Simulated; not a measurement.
# EuCuSb (P6_3/mmc): cell relaxations under several functionals in Python

A script is to give cell relaxations under several functionals; the system is EuCuSb (P6_3/mmc).

Program: an electronic-structure code, driven from Python. The levels of theory stand in the script. These are calculated values, not measurements.

**1. The structure**

It takes space group P6_3/mmc (No. 194, hexagonal). Conventional cell: a = 4.474 Å, b = 4.474 Å, c = 8.570 Å, α = 90.00°, β = 90.00°, γ = 120.00°. Around Eu (site symmetry -3m) lie 6 Cu at 3.36 Å and 6 Sb at 3.36 Å. Cu (site symmetry -6m2) is surrounded by 3 Sb at 2.58 Å and 6 Eu at 3.36 Å. Around Sb (site symmetry -6m2) lie 3 Cu at 2.58 Å and 6 Eu at 3.36 Å.

The script reads eucusb.xyz:

```xyz
6
Lattice="4.47384007 0.0 0.0 -2.23692004 3.87445915 0.0 0.0 0.0 8.57021048" Properties=species:S:1:pos:R:3:initial_magmoms:R:1 pbc="T T T"
Eu    0.00000000    0.00000000    0.00000000  7.00
Eu    0.00000000    0.00000000    4.28510524  7.00
Cu   -0.00000002    2.58297278    6.42765786  0.00
Cu    2.23692006    1.29148637    2.14255262  0.00
Sb   -0.00000002    2.58297278    2.14255262  0.00
Sb    2.23692006    1.29148637    6.42765786  0.00
```

**2. The script**

File eucusb.py:

```python
"""Relaxed cell of EuCuSb under several functionals."""

import dft
import numpy as np

def edges_and_angles(cell):
    cell = np.asarray(cell)
    a, b, c = np.linalg.norm(cell, axis=1)
    cosines = cell[1] @ cell[2] / (b * c), cell[0] @ cell[2] / (a * c), cell[0] @ cell[1] / (a * b)
    return (a, b, c, *np.degrees(np.arccos(cosines)))

eucusb = dft.Crystal.from_extxyz("eucusb.xyz")

setup = (
    eucusb.calculation()
    .basis(420)
    .kpoints(4, 4, 2, center="gamma")
    .occupations("cold", width=0.02)
    .spin("collinear")
    .scf(max_iterations=80)
    .relax(cell=True, density_extrapolation="none")
)

levels = [("pbesol", "none"), ("pbesol", "d3bj"), ("lda", "none")]
print("level            a       b       c    alpha   beta  gamma  V/atom  steps")
for name, dispersion in levels:
    seen = []
    run = setup.functional(name, dispersion=dispersion).session().plan()
    result = run.execute(on_event=lambda e: seen.append(e) if e["event"] == "relax_step" else None)
    cell = result.lattice.cell_ang
    label = name if dispersion == "none" else f"{name}+{dispersion}"
    print("{:13s} {:7.4f} {:7.4f} {:7.4f} {:6.2f} {:6.2f} {:6.2f}".format(label, *edges_and_angles(cell)), f"{abs(np.linalg.det(cell)) / len(result.lattice.sites):7.3f} {len(seen):5d}")
```

**3. The run**

Launch:

```console
$ python eucusb.py
```

Log:

```text
level            a       b       c    alpha   beta  gamma  V/atom  steps
pbesol         4.4076  4.4076  8.2721  90.00  90.00 120.00  23.196     5
pbesol+d3bj    4.4206  4.4206  7.6187  90.00  90.00 120.00  21.489    11
lda            4.3586  4.3586  8.1444  90.00  90.00 120.00  22.332     5
```

Run time: 6.3 min. Hardware: 1 thread of Arm Neoverse V1, shared host; peak memory 0.65 GiB.

**4. The runs side by side**

From the records of these 3 runs:

```
run  functional  dispersion  energy (eV/atom)  final volume (Å³/atom)  pressure (GPa)  moment (μB/cell)  SCF cycles in all  CPU time (s)
  1      pbesol        none        -7221.1558                   23.20            0.00             14.12                 69            91
  2      pbesol        d3bj        -7221.6500                   21.49            0.00             13.93                145           190
  3         lda        none        -7153.1372                   22.33           -0.02             14.12                 71            94
```

Energies are free energies F = E - TS of the smeared occupations. Totals hang on method, basis and potentials, so only like runs compare.

**5. Path of the relaxation of run 1**

Relaxation path:

```
step  E - E(step 1) (eV/cell)  largest force component (eV/Å)  pressure (GPa)  volume (Å³)
   1                   0.0000                          0.0000           -3.41       148.55
   2                  -0.1048                          0.0000            0.74       137.80
   3                  -0.1076                          0.0000           -0.07       139.36
   4                  -0.1078                          0.0000            0.00       139.17
   5                  -0.1036                          0.0000            0.00       139.17
```

Step 1 is the start. Step 5 repeats the geometry before it on a plane-wave basis chosen anew for that cell, so its energy need not be comparable with the rows above.

|  | before | after | change |
| --- | --- | --- | --- |
| a (Å) | 4.474 | 4.408 | -1.5 % |
| b (Å) | 4.474 | 4.408 | -1.5 % |
| c (Å) | 8.570 | 8.272 | -3.5 % |
| volume (Å³/atom) | 24.76 | 23.20 | -6.3 % |
| shortest distance (Å) | 2.583 | 2.545 | -1.5 % |
| space group (0.01 Å) | P6_3/mmc | P6_3/mmc | same |

The run keeps the 24 symmetry operations of the start, so it could not have lowered the symmetry.

**6. How the relaxation of run 3 went**

The steps of the relaxation:

```csv
step,E - E(step 1) (eV/cell),largest force component (eV/Å),pressure (GPa),volume (Å³)
1,0.0000,0.0000,-5.63,148.55
2,-0.2751,0.0000,1.08,132.40
3,-0.2810,0.0000,-0.18,134.38
4,-0.2815,0.0000,-0.01,133.99
5,-0.2747,0.0000,-0.02,133.99
```

Step 1 is the start. Step 5 repeats the geometry before it on a plane-wave basis chosen anew for that cell, so its energy need not be comparable with the rows above.

|  | before | after | change |
| --- | --- | --- | --- |
| a (Å) | 4.474 | 4.359 | -2.6 % |
| b (Å) | 4.474 | 4.359 | -2.6 % |
| c (Å) | 8.570 | 8.144 | -5.0 % |
| volume (Å³/atom) | 24.76 | 22.33 | -9.8 % |
| shortest distance (Å) | 2.583 | 2.516 | -2.6 % |
| space group (0.01 Å) | P6_3/mmc | P6_3/mmc | same |

Forces and stress were held to the start's 24 operations: a distortion of lower symmetry was not tested.

**7. Summary of results**

| quantity | value |
| --- | --- |
| runs compared | 3 |
| relaxed volume | 21.49 (pbesol d3bj) to 23.20 Å³/atom (pbesol) |

In words: From smallest to largest: PBEsol+D3BJ (21.49 Å³ an atom, -13.2 % against the start), LDA (22.33 Å³ an atom, -9.8 % against the start) and PBEsol (23.20 Å³ an atom, -6.3 % against the start). The spread is 7.9 % in volume. In run 1, the volume shrank by 6.3 % over 3 moves, and the space group stayed P6_3/mmc. In run 3, over 3 moves the cell shrank by 9.8 % in volume, and the space group stayed P6_3/mmc. Notes:
- Open f shells: without a Hubbard U, without spin-orbit coupling; the state reached hangs on the start and needn't be the lowest.
- Forces vanish by symmetry, so the ions can't move, and the end may be a saddle.
- The mesh is modest for a metal, so energies can be off by several to tens of meV an atom and pressures by half a GPa or more; differences at equal mesh fare better.
- The structure comes from a database of computed cells and needn't be a stable or known phase.
